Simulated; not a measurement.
# PrHg2F: from a guess to a relaxed structure, part 3 of 4

Aim: relax a trial structure of PrHg2F and see where it ends.

DFT PBE, scalar-relativistic, plane waves, PAW; 4f electrons in the core of a trivalent norm-conserving potential. The steps go on from the part before.

### 4 Full relaxation

The end of the coarse run is made exact in the group found at a tolerance of 0.06 Å and reduced to its primitive cell.

Contents of input.yaml:

```yaml
crystal:
  lattice:
    - [4.3861240744, 0.0, 0.0]
    - [0.0, 4.3861240744, 0.0]
    - [0.0, 0.0, 5.370919847]
  atoms:
    - { symbol: Pr, position: [0.0, 0.0, 0.0] }
    - { symbol: Hg, position: [0.5, 0.5, 0.2543277893] }
    - { symbol: Hg, position: [0.5, 0.5, 0.7456722107] }
    - { symbol: F, position: [0.0, 0.0, 0.5] }
basis:
  ecutwfc: 660
kpoints:
  mp_grid: { grid: [10, 10, 10] }
hamiltonian:
  xc: pbe
  pseudopotentials:
    kind: paw
    paw: { Pr: "pseudopotentials/pbe/nc/lanthanide_3plus/Pr.nc.paw" }
scf:
  occupations: { method: gaussian, width: 0.1 }
output:
  forces: true
  stress: true
  eigenvalues: true
  write_density: true
  write_potential: true
  elf: true
  volumetric_format: npy
relax:
  adjacent_minimum: "off"
  f_tol: 0.01
  max_steps: 80
  cell: { stress_tol: 0.05 }
```

On the command line:

```sh
dft run input.yaml --threads 1 --pin off --max-ram 2560MiB --backend cpu --events-out ev --progress --plain --runs-dir out
```

What it wrote:

```text
Warning: RAYON_NUM_THREADS=1 ignored (pool sized by the plan → 1); use --threads N
Pr: read from a norm-conserving record beside PAW files; such a site has no one-centre terms, and under a hybrid no exact exchange with its core (scaled_semilocal), whatever hamiltonian.pseudopotentials.frozen_core_exchange says
Engine: dft, x86_64-unknown-linux-gnu
Pseudopotentials: kind: paw
Pseudopotential: Pr, nc, valence charge 11, recommended cutoff 653.07327 eV (normal), <dir>
Pseudopotential: Hg, paw, valence charge 20, recommended cutoff 420 eV (normal), Hg.paw
Pseudopotential: F, paw, valence charge 7, recommended cutoff 420 eV (normal), F.paw
Functional definition: PBE
  parameter kappa = 0.804
  parameter beta = 0.06672455060314922
  exchange = pbe_x(kappa = kappa, mu = beta*pi^2/3)
  correlation = pbe_c(beta = beta)
Crystal: 4 atoms, lattice volume = 103.326 Å³
Basis set: ecut = 660 eV, 3955 PW (Γ), exchange–correlation on 80×80×96 points (8 copies of the dense FFT grid, shifted against one another)
Bands: 35, of which v1, the nominal top of the filled ones, is band 29 counted from 1 (28 counted from 0)
Symmetry: 16 space group operations
Space group: P4/mmm (ITA 123), of the structure as read, at distance tolerance 4.7e-5 Å
k-points: 126 of 1000
Non-local potential: Pr, projectors of the file, l = 0: 2, l = 1: 2, l = 2: 2, l = 3: 1
Non-local potential: Hg, projectors of the file, l = 0: 3, l = 1: 2, l = 2: 2, l = 3: 1
Non-local potential: F, projectors of the file, l = 0: 2, l = 1: 2, l = 2: 1
PAW form: soft (Blöchl's): semilocal exchange-correlation on the pseudo side does not see the compensation charge
PAW one-centre angular grid: Hg, 590 points (default); XC on 64 Gauss nodes
PAW one-centre angular grid: F, 110 points (default); XC on 64 Gauss nodes
Initial density: superposition of atomic densities (chi_scale 0.1, normalization cell, long waves kept (reshape's long-wave potential 0.11 eV rms))
Initial wavefunctions: pseudopotential atomic-orbital guess
Functional: x = pbe(κ = 0.804, μ = 0.2195149727645171), c = pbe(β = 0.06672455060314922)
SCF iter   1: F=—  HF=-29464.532327 eV  |F-HF|=—  |Δ(HF+E_count)|=         —  Δρ=4.26e-1  dr2=2.84e2  ethr=3.10e-3  ⟨swp⟩=5.8  Hψ=16808  notcnv=0
preconditioner: auto → LDOS  [metal: Δε(μ)=0.016 eV  Ē_g=11.087 eV  σ=0.100 eV  W_gap=0.09  n_scr=28 (ndim 8)  ℏωp=23.1 eV  f_vac=0.021  D(μ)=2.16/eV (n_scr^D=14)  β→1.0]
SCF iter   2: F=—  HF=-29531.348072 eV  |F-HF|=—  |Δ(HF+E_count)|=    6.68e1  Δρ=5.30e-1  dr2=1.99e2  ethr=3.10e-3  ⟨swp⟩=7.9  Hψ=22713  notcnv=0  defer=164
SCF iter   3: F=—  HF=-29462.749930 eV  |F-HF|=—  |Δ(HF+E_count)|=    6.86e1  Δρ=2.32e-1  dr2=5.64e1  ethr=3.10e-3  ⟨swp⟩=6.5  Hψ=16099  notcnv=0  defer=154
SCF iter   4: F=—  HF=-29443.434004 eV  |F-HF|=—  |Δ(HF+E_count)|=    1.93e1  Δρ=8.18e-2  dr2=1.21e1  ethr=3.10e-3  ⟨swp⟩=6.6  Hψ=13255  notcnv=0  defer=154
SCF iter   5: F=—  HF=-29441.016342 eV  |F-HF|=—  |Δ(HF+E_count)|=    2.42e0  Δρ=5.92e-2  dr2=5.55e0  ethr=3.10e-3  ⟨swp⟩=5.6  Hψ=10058  notcnv=0  defer=149
SCF iter   6: F=—  HF=-29439.264879 eV  |F-HF|=—  |Δ(HF+E_count)|=    1.75e0  Δρ=1.72e-2  dr2=5.16e-1  ethr=3.10e-3  ⟨swp⟩=5.4  Hψ=9626  notcnv=0  defer=136
SCF iter   7: F=—  HF=-29439.141304 eV  |F-HF|=—  |Δ(HF+E_count)|=   1.24e-1  Δρ=2.33e-3  dr2=6.35e-3  ethr=8.90e-4  ⟨swp⟩=4.2  Hψ=7650  notcnv=0  defer=117
SCF iter   8: F=—  HF=-29439.152366 eV  |F-HF|=—  |Δ(HF+E_count)|=   1.11e-2  Δρ=5.24e-3  dr2=4.43e-2  ethr=1.10e-5  ⟨swp⟩=3.3  Hψ=9739  notcnv=0  defer=116
SCF iter   9: F=—  HF=-29439.143558 eV  |F-HF|=—  |Δ(HF+E_count)|=   8.81e-3  Δρ=1.49e-3  dr2=4.40e-3  ethr=1.10e-5  ⟨swp⟩=2.7  Hψ=7570  notcnv=0  defer=115
SCF iter  10: F=—  HF=-29439.142544 eV  |F-HF|=—  |Δ(HF+E_count)|=   1.01e-3  Δρ=1.77e-4  dr2=2.46e-5  ethr=7.58e-6  ⟨swp⟩=2.0  Hψ=5976  notcnv=0  defer=113
SCF iter  11: F=—  HF=-29439.142507 eV  |F-HF|=—  |Δ(HF+E_count)|=   3.72e-5  Δρ=7.28e-5  dr2=8.03e-6  ethr=4.24e-8  ⟨swp⟩=2.7  Hψ=7149  notcnv=0  defer=113
SCF iter  12: F=—  HF=-29439.142506 eV  |F-HF|=—  |Δ(HF+E_count)|=   6.56e-7  Δρ=3.39e-5  dr2=1.46e-6  ethr=1.39e-8  ⟨swp⟩=2.0  Hψ=4724  notcnv=0  defer=113
SCF iter  13: F=—  HF=-29439.142506 eV  |F-HF|=—  |Δ(HF+E_count)|=   8.42e-8  Δρ=1.38e-5  dr2=2.52e-7  ethr=2.51e-9  ⟨swp⟩=2.2  Hψ=6937  notcnv=0  defer=113
SCF iter  14: F=-29439.142506 eV  HF=-29439.142506 eV  |F-HF|=1.16e-8  |Δ(HF+E_count)|=   3.89e-8  Δρ=3.97e-6  dr2=1.95e-8  ethr=1.72e-10  ⟨swp⟩=17.3  Hψ=37074  notcnv=0
SCF 1 converged in 14 iterations: F = -29439.142506 eV  dr2 = 1.95e-8
relax step   1: F+E_penalty+E_count = -29439.14250589 eV  Δ(F+E_penalty+E_count) = +0.000e0 eV  max|allowed force component| = 8.185e-2 eV/Å  Δτ_max = 0.0000 Å  P = -0.098 GPa  Ω = 103.326 Å³  (14 SCF iters, dr2 threshold 1.00e-7 eV, accepted)
Crystal: 4 atoms, lattice volume = 106.096 Å³
Basis set: ecut = 660 eV, 4107 PW (Γ), exchange–correlation on 80×80×96 points (8 copies of the dense FFT grid, shifted against one another)
Initial density: handed on by an earlier stage of this run
Initial wavefunctions: those handed on with the density
iter 1 solved again at ethr=1.15e-4 eV; its pass at ethr=3.10e-3 eV (dr2=6.67e-2 eV) is discarded
SCF iter   1: F=—  HF=-29439.193341 eV  |F-HF|=—  |Δ(HF+E_count)|=         —  Δρ=5.54e-3  dr2=6.70e-2  ethr=1.15e-4  ⟨swp⟩=1.5  Hψ=21285  notcnv=0
preconditioner: auto → LDOS  [metal: Δε(μ)=0.005 eV  Ē_g=10.368 eV  σ=0.100 eV  W_gap=0.03  n_scr=28 (ndim 8)  ℏωp=22.2 eV  f_vac=0.034  D(μ)=3.48/eV (n_scr^D=28)  β→1.0]
SCF iter   2: F=—  HF=-29439.180080 eV  |F-HF|=—  |Δ(HF+E_count)|=   1.33e-2  Δρ=3.61e-3  dr2=1.42e-2  ethr=1.15e-4  ⟨swp⟩=2.1  Hψ=7638  notcnv=0
SCF iter   3: F=—  HF=-29439.179104 eV  |F-HF|=—  |Δ(HF+E_count)|=   9.76e-4  Δρ=1.52e-3  dr2=4.85e-3  ethr=2.44e-5  ⟨swp⟩=2.0  Hψ=8247  notcnv=0  defer=3
SCF iter   4: F=—  HF=-29439.178341 eV  |F-HF|=—  |Δ(HF+E_count)|=   7.63e-4  Δρ=8.26e-4  dr2=9.11e-4  ethr=8.36e-6  ⟨swp⟩=2.0  Hψ=6400  notcnv=0  defer=3
SCF iter   5: F=—  HF=-29439.178242 eV  |F-HF|=—  |Δ(HF+E_count)|=   9.83e-5  Δρ=2.31e-4  dr2=8.83e-5  ethr=1.57e-6  ⟨swp⟩=2.4  Hψ=6232  notcnv=0  defer=3
SCF iter   6: F=—  HF=-29439.178173 eV  |F-HF|=—  |Δ(HF+E_count)|=   6.95e-5  Δρ=8.94e-5  dr2=8.85e-6  ethr=1.52e-7  ⟨swp⟩=2.2  Hψ=6605  notcnv=0  defer=3
SCF iter   7: F=—  HF=-29439.178173 eV  |F-HF|=—  |Δ(HF+E_count)|=   1.05e-7  Δρ=4.19e-5  dr2=2.39e-6  ethr=1.53e-8  ⟨swp⟩=2.0  Hψ=6760  notcnv=0  defer=3
SCF iter   8: F=-29439.178173 eV  HF=-29439.178173 eV  |F-HF|=6.86e-9  |Δ(HF+E_count)|=   5.53e-8  Δρ=1.62e-5  dr2=3.06e-7  ethr=6.90e-10  ⟨swp⟩=10.7  Hψ=33449  notcnv=0
SCF 2 converged in 8 iterations: F = -29439.178173 eV  dr2 = 3.06e-7
relax step   2: F+E_penalty+E_count = -29439.17817275 eV  Δ(F+E_penalty+E_count) = -3.567e-2 eV  max|allowed force component| = 1.497e-2 eV/Å  Δτ_max = 0.0103 Å  P = -0.333 GPa  Ω = 106.096 Å³  energy of the carried Pulay correction = -4.465e-5 eV  (8 SCF iters, dr2 threshold 4.00e-7 eV, accepted)
Crystal: 4 atoms, lattice volume = 104.952 Å³
Basis set: ecut = 660 eV, 4057 PW (Γ), exchange–correlation on 80×80×96 points (8 copies of the dense FFT grid, shifted against one another)
iter 1 solved again at ethr=1.47e-5 eV; its pass at ethr=3.10e-3 eV (dr2=8.55e-3 eV) is discarded
SCF iter   1: F=—  HF=-29439.180472 eV  |F-HF|=—  |Δ(HF+E_count)|=         —  Δρ=3.08e-3  dr2=8.50e-3  ethr=1.47e-5  ⟨swp⟩=2.0  Hψ=23608  notcnv=0
preconditioner: auto → LDOS  [metal: Δε(μ)=0.007 eV  Ē_g=10.463 eV  σ=0.100 eV  W_gap=0.04  n_scr=28 (ndim 8)  ℏωp=22.3 eV  f_vac=0.034  D(μ)=3.44/eV (n_scr^D=26)  β→1.0]
SCF iter   2: F=—  HF=-29439.180524 eV  |F-HF|=—  |Δ(HF+E_count)|=   5.24e-5  Δρ=2.01e-3  dr2=5.09e-3  ethr=1.46e-5  ⟨swp⟩=2.0  Hψ=7811  notcnv=0
SCF iter   3: F=—  HF=-29439.179322 eV  |F-HF|=—  |Δ(HF+E_count)|=   1.20e-3  Δρ=6.99e-4  dr2=5.20e-4  ethr=8.78e-6  ⟨swp⟩=2.1  Hψ=7748  notcnv=0
SCF iter   4: F=—  HF=-29439.179316 eV  |F-HF|=—  |Δ(HF+E_count)|=   6.15e-6  Δρ=1.89e-4  dr2=4.63e-5  ethr=8.97e-7  ⟨swp⟩=2.2  Hψ=6691  notcnv=0
SCF iter   5: F=—  HF=-29439.179268 eV  |F-HF|=—  |Δ(HF+E_count)|=   4.79e-5  Δρ=1.07e-4  dr2=1.71e-5  ethr=7.98e-8  ⟨swp⟩=2.0  Hψ=6491  notcnv=0
SCF iter   6: F=—  HF=-29439.179265 eV  |F-HF|=—  |Δ(HF+E_count)|=   2.97e-6  Δρ=3.68e-5  dr2=1.69e-6  ethr=2.96e-8  ⟨swp⟩=2.0  Hψ=6534  notcnv=0
SCF iter   7: F=-29439.179265 eV  HF=-29439.179265 eV  |F-HF|=1.05e-7  |Δ(HF+E_count)|=   5.31e-8  Δρ=1.45e-5  dr2=2.31e-7  ethr=6.90e-10  ⟨swp⟩=11.0  Hψ=33992  notcnv=0
SCF 3 converged in 7 iterations: F = -29439.179265 eV  dr2 = 2.31e-7
relax step   3: F+E_penalty+E_count = -29439.17926466 eV  Δ(F+E_penalty+E_count) = -1.092e-3 eV  max|allowed force component| = 3.135e-1 eV/Å  Δτ_max = 0.0017 Å  P = +1.341 GPa  Ω = 104.952 Å³  energy of the carried Pulay correction = -2.635e-5 eV  (7 SCF iters, dr2 threshold 4.00e-7 eV, accepted)
[... 12 lines left out ...]
relax step   4: F+E_penalty+E_count = -29439.19197393 eV  Δ(F+E_penalty+E_count) = -1.271e-2 eV  max|allowed force component| = 1.538e-1 eV/Å  Δτ_max = 0.0116 Å  P = +0.055 GPa  Ω = 107.381 Å³  energy of the carried Pulay correction = -6.497e-5 eV  (7 SCF iters, dr2 threshold 4.00e-7 eV, accepted)
[... 12 lines left out ...]
relax step   5: F+E_penalty+E_count = -29439.19291247 eV  Δ(F+E_penalty+E_count) = -9.385e-4 eV  max|allowed force component| = 5.457e-2 eV/Å  Δτ_max = 0.0047 Å  P = -0.094 GPa  Ω = 108.190 Å³  energy of the carried Pulay correction = -7.763e-5 eV  (7 SCF iters, dr2 threshold 4.00e-7 eV, accepted)
[... 9 lines left out ...]
relax step   6: F+E_penalty+E_count = -29439.19305186 eV  Δ(F+E_penalty+E_count) = -1.394e-4 eV  max|allowed force component| = 3.956e-4 eV/Å  Δτ_max = 0.0014 Å  P = +0.005 GPa  Ω = 107.970 Å³  energy of the carried Pulay correction = -7.419e-5 eV  (5 SCF iters, dr2 threshold 1.86e-7 eV, accepted)
Basis set: ecut = 660 eV, 4169 PW (Γ), exchange–correlation on 80×80×90 points (8 copies of the dense FFT grid, shifted against one another)
Initial wavefunctions: pseudopotential atomic-orbital guess (no wavefunctions were taken with the density)
iter 1 solved again at ethr=2.18e-7 eV; its pass at ethr=3.10e-3 eV (dr2=1.26e-4 eV) is discarded
SCF iter   1: F=—  HF=-29439.190840 eV  |F-HF|=—  |Δ(HF+E_count)|=         —  Δρ=3.02e-4  dr2=1.84e-6  ethr=2.18e-7  ⟨swp⟩=3.0  Hψ=27810  notcnv=0
preconditioner: auto → LDOS  [metal: Δε(μ)=0.014 eV  Ē_g=10.366 eV  σ=0.100 eV  W_gap=0.08  n_scr=28 (ndim 8)  ℏωp=22.0 eV  f_vac=0.038  D(μ)=3.49/eV (n_scr^D=26)  β→1.0]
SCF iter   2: F=—  HF=-29439.193166 eV  |F-HF|=—  |Δ(HF+E_count)|=   2.33e-3  Δρ=1.37e-5  dr2=1.99e-7  ethr=3.18e-9  ⟨swp⟩=2.0  Hψ=7039  notcnv=0
SCF iter   3: F=—  HF=-29439.193166 eV  |F-HF|=—  |Δ(HF+E_count)|=   1.15e-8  Δρ=1.08e-5  dr2=8.00e-8  ethr=3.42e-10  ⟨swp⟩=2.0  Hψ=6935  notcnv=0
SCF iter   4: F=—  HF=-29439.193166 eV  |F-HF|=—  |Δ(HF+E_count)|=   2.77e-9  Δρ=2.45e-6  dr2=5.35e-9  ethr=1.38e-10  ⟨swp⟩=2.0  Hψ=6780  notcnv=0
SCF iter   5: F=—  HF=-29439.193166 eV  |F-HF|=—  |Δ(HF+E_count)|=   3.67e-9  Δρ=1.50e-6  dr2=2.28e-9  ethr=9.23e-12  ⟨swp⟩=2.0  Hψ=6948  notcnv=0
SCF iter   6: F=—  HF=-29439.193166 eV  |F-HF|=—  |Δ(HF+E_count)|=  2.15e-10  Δρ=4.63e-7  dr2=2.41e-10  ethr=3.93e-12  ⟨swp⟩=2.3  Hψ=7326  notcnv=0
SCF iter   7: F=-29439.193166 eV  HF=-29439.193166 eV  |F-HF|=1.09e-11  |Δ(HF+E_count)|=  4.00e-11  Δρ=1.28e-7  dr2=2.34e-11  ethr=1.00e-12  ⟨swp⟩=5.2  Hψ=21888  notcnv=0
SCF 7 converged in 7 iterations: F = -29439.193166 eV  dr2 = 2.34e-11
relax step   7: F+E_penalty+E_count = -29439.19316626 eV  Δ(F+E_penalty+E_count) = -1.144e-4 eV  max|allowed force component| = 4.143e-4 eV/Å  Δτ_max = 0.0000 Å  P = +0.008 GPa  Ω = 107.970 Å³  stress off target by 1.21e-2 GPa  SCF on the basis re-selected at this cell (its energy is not comparable with the rows above)  (7 SCF iters)
basis re-selected at this cell: Δ(F+E_penalty+E_count) = -1.144e-4 eV, ΔP = +0.003 GPa vs the last step (what re-selecting the basis moved, of the pressure what is left beyond the Pulay correction that the steps carried, after the strain that the cell walked since its last selection, with what the two solves' SCF thresholds leave and, on support functions, any second-order correction that the steps lacked; it is no measure of the basis error at this ecutwfc). The dense FFT grid was sized anew with the basis: this SCF ran on 40×40×45 points, the steps before it on 40×40×48, so part of this shift can come from that change (see relax.cell in the input reference). This SCF's stress stands 1.21e-2 GPa from its target on what of the cell is left free (relax.cell.stress_tol is 5.00e-2 GPa) and its largest allowed force component is 4.14e-4 eV/Å (relax.f_tol is 1.00e-2 eV/Å): within both
SCF converged after 7 iterations
Free energy (F): -29439.193166 eV
Harris-Foulkes:  -29439.193166 eV  (|F-HF|=1.09e-11)
Internal energy: -29439.175742 eV  (E = F + TS)
E sigma→0 (E₀):  -29439.184454 eV
Entropy (-TS):   -0.017424 eV (-4.356 meV/atom)
Fermi energy:    10.302032 eV
--- Per-component energies (eV) ---
  E_band       = -1066.543080
  E_kinetic    = 1644.460642
  E_local      = -7773.441374  (includes V_loc(G=0)·N_el)
  E_nonlocal   = 277.175550
  E_hartree    = 3267.217475
  E_xc         = -753.830960
  E_vxc        = -800.898412  (∫ρ·V_xc dr)
  E_paw        = -20088.224873  (= ΣΔE_a)
  E_vpaw       = -948.274849  (= ΣTr[D̂ρ^β])
  E_aug_tail   = 0.000506  (compensation charges beyond the density's cutoff)
  E_ewald      = -6012.532707
  E_smearing   = -0.017424  (= −TS)
  E_closure    = -0.000000  (closes the sum)
  Σ components = -29439.193166   (vs F -29439.193166, Δ=0.00e0)
--- Forces (eV/Å), atoms counted from 1 ---
  atom   1  Pr    -0.00000000    -0.00000000     0.00000000
  atom   2  Hg     0.00000000     0.00000000     0.00041431
  atom   3  Hg     0.00000000     0.00000000    -0.00041431
  atom   4  F      0.00000000    -0.00000000     0.00000000
  max |Σ_I F_I| component: 5.42e-20 eV/Å
--- Stress (GPa, compression-positive) ---
        0.006096       0.000000       0.000000
        0.000000       0.006096       0.000000
        0.000000       0.000000       0.012054
  P = ⅓ Tr σ = 0.0081 GPa (0.081 kbar)
--- Band table (eV; the first three rows and the last of 126) ---
  k-point 0: bands = ["-105.1743", "-105.1598", "-53.8166", "-53.5821", "-53.5821", "-53.5557", "-53.5557", "-53.5210", "-27.4197", "-12.8829", "-9.2911", "-9.2253", "-9.2253", "0.3339", "1.9203", "1.9203", "2.7347", "2.7964", "3.2499", "3.2589", "3.5249", "4.0947", "4.1218", "4.1218", "5.4765", "5.7657", "5.7657", "9.7528", "10.4362", "11.1469", "11.7746", "11.7746", "12.3715", "12.4603", "12.4603"]
  k-point 1: bands = ["-105.1740", "-105.1602", "-53.8095", "-53.5815", "-53.5815", "-53.5564", "-53.5564", "-53.5284", "-27.4195", "-12.9020", "-9.2545", "-9.2250", "-9.2250", "0.4343", "1.9627", "1.9627", "2.7464", "2.8067", "3.2371", "3.2476", "3.5518", "4.0388", "4.0496", "4.0496", "5.3773", "5.7528", "5.7528", "8.9067", "10.4413", "11.7852", "11.7852", "11.9044", "12.3727", "12.5866", "12.5866"]
  k-point 2: bands = ["-105.1729", "-105.1612", "-53.7889", "-53.5796", "-53.5796", "-53.5582", "-53.5582", "-53.5496", "-27.4189", "-12.9505", "-9.2244", "-9.2244", "-9.1594", "0.7301", "2.0882", "2.0882", "2.7805", "2.8366", "3.2003", "3.2150", "3.6208", "3.8486", "3.8486", "3.8785", "5.1317", "5.7193", "5.7193", "7.6624", "10.4548", "11.8278", "11.8278", "12.3758", "12.8527", "12.9226", "12.9226"]
  k-point 125: bands = ["-105.1675", "-105.1666", "-53.6767", "-53.6632", "-53.5696", "-53.5696", "-53.5684", "-53.5684", "-27.4123", "-13.0628", "-9.2898", "-9.2898", "-8.9045", "2.4970", "2.5093", "2.8140", "2.8140", "2.8473", "2.8473", "2.9190", "3.0439", "3.1767", "3.1922", "4.5171", "5.0240", "5.4579", "5.4579", "6.1507", "10.6338", "10.6338", "11.2946", "11.2946", "13.0026", "13.7663", "14.1446"]
--- Relaxed structure (6 steps of the walk, 6 accepted, 1 SCFs on fresh bases) ---
  F+E_penalty+E_count = -29439.19316626 eV   max|allowed force component| = 4.143e-4 eV/Å   (the final SCF, on the basis selected at the relaxed cell)
  cell:  # Å, volume = 107.9701 Å³
    - [4.574521395493037, -1.597666986539501e-33, 0.0]
    - [-1.597666986539501e-33, 4.574521395493037, 0.0]
    - [0.0, 0.0, 5.159556406914986]
  atoms:
    - { symbol: Pr, position: [-1.784363883729789e-35, -1.3721752905822425e-36, -1.0093263382911033e-20] }
    - { symbol: Hg, position: [0.5, 0.5, 0.2511745309236147] }
    - { symbol: Hg, position: [0.5, 0.5, 0.7488254690763853] }
    - { symbol: F, position: [4.3470084400226175e-36, -1.3721752905622747e-36, 0.5] }
```

Wall time 13 min (1 thread of Intel Xeon at 2.50GHz (Skylake/Cascade Lake), shared host); peak memory 0.91 GiB.

Relaxation path:

```csv
step,E - E(step 1) (eV/cell),largest force component (eV/Å),pressure (GPa),volume (Å³)
1,0.0000,0.0819,-0.10,103.33
2,-0.0357,0.0150,-0.33,106.10
3,-0.0368,0.3135,1.34,104.95
4,-0.0495,0.1538,0.06,107.38
5,-0.0504,0.0546,-0.09,108.19
6,-0.0505,0.0004,0.01,107.97
7,-0.0507,0.0004,0.01,107.97
```

Step 1 is the start. Step 7 repeats the geometry before it on a plane-wave basis chosen anew for that cell, so its energy need not be comparable with the rows above.

|  | before | after | change |
| --- | --- | --- | --- |
| a (Å) | 4.386 | 4.575 | +4.3 % |
| b (Å) | 4.386 | 4.575 | +4.3 % |
| c (Å) | 5.371 | 5.160 | -3.9 % |
| volume (Å³/atom) | 25.83 | 26.99 | +4.5 % |
| shortest distance (Å) | 2.639 | 2.568 | -2.7 % |
| space group (0.01 Å) | P4/mmm | P4/mmm | same |

The run keeps the 16 symmetry operations of the start, so it could not have lowered the symmetry.

Density in a lattice plane of the grid's cell (edges 4.57 and 5.16 Å, at 1.000 of the third edge), which holds Pr and F.

Ten even steps from ' ' (0.02 e/Å³) to '@' (13.98 e/Å³):
```
    ....                              ....  
........                              ......
....                                      ..
                                            
                                            
                                            
                                            
::::..                                  ..::
**++::                                  ::++
@@%%==..                              ..==%%
**++::                                  ::++
::::..                                  ..::
                                            
                                            
                                            
                                            
....                                      ..
........                              ......
    ....                              ....  
      ....                          ....    
```
Columns run along the first of these edges and rows up along the second, over one cell in 22 and 20 even steps from the bottom left corner. Atoms in the plane (fractional): Pr at (1.00, 1.00), F at (0.00, 0.50).

ELF in the same plane.

Ten even steps from ' ' (0.02) to '@' (0.89):
```
..::**@@@@##--....::------::....--##@@@@**::
##%%@@@@%%++::....::------::....::++%%@@@@%%
@@@@@@%%**::..  ....::::::....  ..::**%%@@@@
####++==..        ....::....        ..==++##
......              ......              ....
::::::..                              ..::::
%%##**++--..                      ..--++**##
%%%%%%##++--..                  ..--++##%%%%
**##%%%%##==..                  ..==##%%%%##
==**%%@@##++::                  ::++##@@%%**
**##%%%%##==..                  ..==##%%%%##
%%%%%%##++--..                  ..--++##%%%%
%%##**++--..                      ..--++**##
::::::..                              ..::::
......              ......              ....
####++==..        ....::....        ..==++##
@@@@@@%%**::..  ....::::::....  ..::**%%@@@@
##%%@@@@%%++::....::------::....::++%%@@@@%%
..::**@@@@##--....::------::....--##@@@@**::
    ==@@@@##==::..::--==--::..::==##@@@@==  
```
Columns run along the first of these edges and rows up along the second, over one cell in 22 and 20 even steps from the bottom left corner. Atoms in the plane (fractional): Pr at (1.00, 1.00), F at (0.00, 0.50).

Both are smooth fields of the valence electrons: close to the nuclei they are not physical.

The highest ELF values outside the cores: 0.82 in the shell around F, 0.6 Å from F.

[end of part 3 of 4]
